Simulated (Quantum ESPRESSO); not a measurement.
## CoIr: equation of state with LDA

Crystal: CoIr.

```
CELL_PARAMETERS angstrom
2.67464 0.00000 0.00000
-1.33732 2.31631 0.00000
0.00000 0.00000 4.10252
ATOMIC_POSITIONS crystal
Ir 0.66667 0.33333 0.50000
Co 0.00000 0.00000 0.00000
```

The cell comes from a database or a generator and needn't be the stable form of this composition.

```yaml
Program: Quantum ESPRESSO 7.5
Task: equation of state
Functional: LDA
Potentials_or_basis: GBRV 1.5 LDA
Cutoff: 762 eV
Density_cutoff: 6095 eV
k_mesh: 11 × 11 × 7
Occupations: fermi-dirac, width 0.05 eV
Spin: collinear spin, ferromagnetic start
Starting_moments: "[0.6, 2.0] μB"
```

```json
{
 "Equilibrium volume": "12.17 Å³/atom",
 "Bulk modulus at fixed shape and positions": "289 GPa",
 "Pressure derivative of the bulk modulus": "4.2"
}
```

Energy against volume, from the lowest point:
| volume (Å³/atom) | energy (meV/atom) |
| --- | --- |
| 11.946 | 3.70 |
| 12.200 | 0.00 |
| 12.454 | 5.89 |
| 12.708 | 20.14 |
| 12.962 | 42.04 |
| 13.216 | 70.80 |
| 13.471 | 105.66 |

All runs of the series together: 6.7 min on 2 threads of Intel(R) Xeon(R) Processor @ 2.70GHz, on a shared host.

Caveat: the cell was scaled at fixed shape and fractional positions, which overstates the stiffness of a crystal with free parameters, most of all of layers and chains. Spin-orbit coupling is left out, which matters for the levels of Ir.
